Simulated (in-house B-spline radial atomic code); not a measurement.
# V⁴⁺: a one-valence-electron spectrum

Aim: the levels of the one electron of V⁴⁺ outside the core [Ne] 3s2 3p6, from frozen-core Dirac-Hartree-Fock to screened Brueckner orbitals, then its lines and polarisabilities.

Program: an in-house B-spline radial atomic code, version 1. Level of theory: frozen-core Dirac-Hartree-Fock, second-order and screened correlation potential (Brueckner orbitals), static RPA core polarisation, Breit and QED for the lowest s, p, d states, no-pair Dirac-Coulomb. These are calculated values, not measurements, unless marked.

**1. The system**

| Quantity | Value |
| --- | --- |
| element | vanadium (Z = 23) |
| charge | +4 |
| core | [Ne] 3s2 3p6 |
| nucleus | mass number 51, rms radius 3.600 fm |

**2. The run**

Settings of the run, as the program recorded them:

```ini
basis_form = 2
Z = 23
core_configuration = [Ne] 3s2 3p6
rms_radius = 3.6002
mass_number = 51
speed_of_light = 137.035999084
box_radius = 42.24
lmax = 6
intervals = 68
virtual_cutoff = 1058.0
```

Launch:

```
$ python run_mb.py task.json out
```

Further steps of the session: Transitions.

**Question.** What will these runs give? Wanted: lowest one-electron state over this core; next one-electron state; strongest of the lines computed from the lowest state; polarisability of the lowest state; core polarisability.

**Answer**, as computed:

| quantity | value |
| --- | --- |
| lowest one-electron state over this core | 3d3/2 |
| its removal energy | 65.502 eV (DHF 63.237 eV) |
| next one-electron state | 3d5/2 at 0.07791 eV |
| strongest of the lines computed from the lowest state (states outside the list are missing) | 4p1/2, 47.99 nm, f = 0.0763 |
| polarisability of the lowest state | 1.283 bohr³ |
| core polarisability | 1.078 bohr³ |
| measured ionisation energy | 65.282 eV (NIST Atomic Spectra Database, ionization energies) |

**Reading.** Correlation with the core binds 3d3/2 more tightly by 3.6 % of its DHF energy; screening changes the second-order Brueckner shift by -9.1 %. The quantum defects of the lowest states are s 1.31, p 1.07, d 0.72: they fall with l, as the electron reaches less into the core. Core polarisation and Brueckner orbitals change the element of the strongest line by -8.1 %. The measured ionisation energy, 65.282 eV, is missed by +0.34 % at the final rung.

**Sources of the measured values.**

From NIST Atomic Spectra Database, ionization energies: ionisation energy of V⁴⁺ 65.2816 eV.

The calculation behind this needed 1.7 min of wall time on one thread (processor not recorded).
